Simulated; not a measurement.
# CH6AlBSi: a spread of methods and bases, part 2 of 2

Gaussian basis; the settings change from run to run.

### Step 9. PBEsol/6-31G

Set apart from the defaults: charge +1, multiplicity 2, coordinates scaled by 0.92, D3(BJ) dispersion.

Contents of in.yaml:

```yaml
crystal:
  periodic: [false, false, false]
  atoms:
    - {symbol: C, position_ang: [-1.260364, 0.985882, -1.013016]}
    - {symbol: Al, position_ang: [-0.276932, -0.289996, -0.228998]}
    - {symbol: B, position_ang: [0.584916, -1.769256, 0.455816]}
    - {symbol: Si, position_ang: [1.471037, -0.502617, 1.172830]}
    - {symbol: H, position_ang: [-0.690658, 1.569540, -1.601290]}
    - {symbol: H, position_ang: [-1.700688, 1.574600, -0.326870]}
    - {symbol: H, position_ang: [-1.981735, 0.578721, -1.583243]}
    - {symbol: H, position_ang: [0.596762, -2.859474, 0.460336]}
    - {symbol: H, position_ang: [0.858825, 0.700009, 0.686662]}
    - {symbol: H, position_ang: [2.475380, -0.034513, 1.980625]}
basis:
  gaussian: {orbitals: 6-31G}
total_charge: 1
magnetization: {spin_polarized: true, initial_magnetization: 1}
hamiltonian: {xc: {name: PBEsol}, dispersion: d3bj}
output: {forces: true}
```

The run is started by

```sh
dft run in.yaml --threads 2 --pin off --events-out ev --progress --plain --max-ram 4352MiB
```

Standard output, shortened:

```text
Functional definition: PBEsol
  name "PBEsol"
  cite "Perdew et al., Phys. Rev. Lett. 100, 136406 (2008) doi:10.1103/PhysRevLett.100.136406"
  cite "Perdew, Burke & Ernzerhof, Phys. Rev. Lett. 77, 3865 (1996) doi:10.1103/PhysRevLett.77.3865"
  parent pbesol
[...]
723 factors; integrals over basis functions are off by at most 1.7e-4 eV
[...]
mean field -16223.33139408 eV, -596.1964321633 hartree, gradient 7.8e-6 eV, S^2 0.752791; 4 other end points of the search recorded, 0 dependent functions left out
[...]
reference -16223.33143536 eV, -596.1964336806 hartree; 22, 21 occupied and 34, 35 virtual orbitals, 723 factors
Total energy: -16223.42197823 eV, -596.1997610694 hartree
Atom 0 at    -1.260364     0.985882    -1.013016 Å, force     1.043124    -1.171775     0.204240 eV/Å
Atom 1 at    -0.276932    -0.289996    -0.228998 Å, force    -3.556923     0.645323    -1.664849 eV/Å
Atom 2 at     0.584916    -1.769256     0.455816 Å, force    -1.139274    -4.385340    -0.836112 eV/Å
Atom 3 at     1.471037    -0.502617     1.172830 Å, force     4.633877     1.234806     2.698783 eV/Å
Atom 4 at    -0.690658     1.569540    -1.601290 Å, force     2.341066     2.613475    -2.591947 eV/Å
Atom 5 at    -1.700688     1.574600    -0.326870 Å, force    -1.861054     2.516840     3.124283 eV/Å
Atom 6 at    -1.981735     0.578721    -1.583243 Å, force    -3.097726    -1.733737    -2.467853 eV/Å
Atom 7 at     0.596762    -2.859474     0.460336 Å, force     0.035956    -3.143595    -0.153993 eV/Å
Atom 8 at     0.858825     0.700009     0.686662 Å, force    -0.347038     2.607357    -0.579447 eV/Å
Atom 9 at     2.475380    -0.034513     1.980625 Å, force     1.947991     0.816649     2.266895 eV/Å
Dipole moment:     0.087258     0.216659     0.053887 e Å
```

Run time: 5.5 s. Hardware: 2 threads of Arm Neoverse V1, shared host.

Largest force 5.503 eV/Å, ⟨S²⟩ 0.753.

### Step 10. BHLYP/6-31G

Options: unrestricted orbitals, the search for lower states set to off.

Contents of in.yaml:

```yaml
crystal:
  periodic: [false, false, false]
  atoms:
    - {symbol: C, position_ang: [-1.369961, 1.071610, -1.101104]}
    - {symbol: Al, position_ang: [-0.301013, -0.315213, -0.248911]}
    - {symbol: B, position_ang: [0.635779, -1.923104, 0.495452]}
    - {symbol: Si, position_ang: [1.598953, -0.546323, 1.274816]}
    - {symbol: H, position_ang: [-0.750715, 1.706022, -1.740533]}
    - {symbol: H, position_ang: [-1.848574, 1.711521, -0.355294]}
    - {symbol: H, position_ang: [-2.154059, 0.629044, -1.720916]}
    - {symbol: H, position_ang: [0.648655, -3.108124, 0.500365]}
    - {symbol: H, position_ang: [0.933506, 0.760879, 0.746372]}
    - {symbol: H, position_ang: [2.690630, -0.037515, 2.152853]}
basis:
  gaussian: {orbitals: 6-31G}
magnetization: {spin_polarized: true, initial_magnetization: 0}
hamiltonian: {xc: {name: BHLYP}}
scf: {lower_state_search: off}
output: {forces: true}
```

Launched as before.

Standard output, shortened:

```text
Functional definition: BHLYP
  name "BHLYP"
  cite "Becke, J. Chem. Phys. 98, 1372 (1993) doi:10.1063/1.464304"
  cite "Becke, Phys. Rev. A 38, 3098 (1988) doi:10.1103/PhysRevA.38.3098"
  cite "Lee, Yang & Parr, Phys. Rev. B 37, 785 (1988) doi:10.1103/PhysRevB.37.785"
[...]
723 factors; integrals over basis functions are off by at most 2.2e-4 eV
[...]
mean field -16279.85288927 eV, -598.2735587999 hartree, gradient 7.2e-7 eV, S^2 0.000000; 0 other end points of the search recorded, 0 dependent functions left out
[...]
reference -16279.85306745 eV, -598.2735653480 hartree; 22, 22 occupied and 34, 34 virtual orbitals, 723 factors
Total energy: -16279.85306745 eV, -598.2735653480 hartree
Atom 0 at    -1.369961     1.071610    -1.101104 Å, force    -0.153472     0.290819    -0.122060 eV/Å
Atom 1 at    -0.301013    -0.315213    -0.248911 Å, force    -0.925465    -0.171315    -0.743087 eV/Å
Atom 2 at     0.635779    -1.923104     0.495452 Å, force    -0.226050    -0.500357    -0.183983 eV/Å
Atom 3 at     1.598953    -0.546323     1.274816 Å, force     1.249868     0.089177     1.003267 eV/Å
Atom 4 at    -0.750715     1.706022    -1.740533 Å, force    -0.122070    -0.084613     0.093306 eV/Å
Atom 5 at    -1.848574     1.711521    -0.355294 Å, force     0.062496    -0.086137    -0.140217 eV/Å
Atom 6 at    -2.154059     0.629044    -1.720916 Å, force     0.132514     0.066034     0.104909 eV/Å
Atom 7 at     0.648655    -3.108124     0.500365 Å, force     0.034049     0.338472     0.029200 eV/Å
Atom 8 at     0.933506     0.760879     0.746372 Å, force    -0.003449     0.101850    -0.002353 eV/Å
Atom 9 at     2.690630    -0.037515     2.152853 Å, force    -0.048421    -0.043929    -0.038982 eV/Å
Dipole moment:    -0.256487     0.419969    -0.204044 e Å
Checks for a lower state left out: stability, starts, cluster_reference, orbital_swaps, neighbouring_geometries, increment
```

It took 1.6 s on 2 threads of Arm Neoverse V1, shared host.

Largest force 1.605 eV/Å, dipole 2.56 D, ⟨S²⟩ 0.000.

### Step 11. All runs side by side

```tsv
level	charge	multiplicity	geometry	functions	energy (eV)	time
BLYP/def2-SVP	0	1	relaxed	94	-16276.922	0.75 s
r2SCAN0/ANO-RCC-VTZP	0	1	shaken	212	-16311.197	12 s
B3LYP5/def2-TZVP	0	3	shaken	172	-16278.915	32 s
PBE/x2c-TZVPPall	0	1	scaled	230	-16303.260	7 s
revPBE0/cc-pVTZ-DK	0	1	shaken	212	-16309.343	2.6 s
SVWN5/6-31G	0	1	shaken	56	-16200.870	1.1 s
CAM-B3LYP/6-31G*	-1	2	relaxed	80	-16281.023	10 s
PBEsol/6-31G	1	2	scaled	56	-16223.422	5.5 s
BHLYP/6-31G	0	1	relaxed	56	-16279.853	1.6 s
```

### Step 12. Outcome

This closing draws on all 2 parts.

| quantity | value |
| --- | --- |
| runs | 9 |
| quickest | BLYP/def2-SVP, 0.75 s |
| slowest | B3LYP5/def2-TZVP, 32 s |
| spread of total energies, same state and geometry | 2.9 eV |

In words: Run time spans a factor of 43, from BLYP/def2-SVP to B3LYP5/def2-TZVP. The jobs differ in tasks and options as well as level. At the PBE0-D4/def2-TZVP geometry and in the same state, runs without warnings or point charges leave forces up to 1.61 eV/Å (BHLYP/6-31G), against 10.4 eV/Å where the atoms were moved.
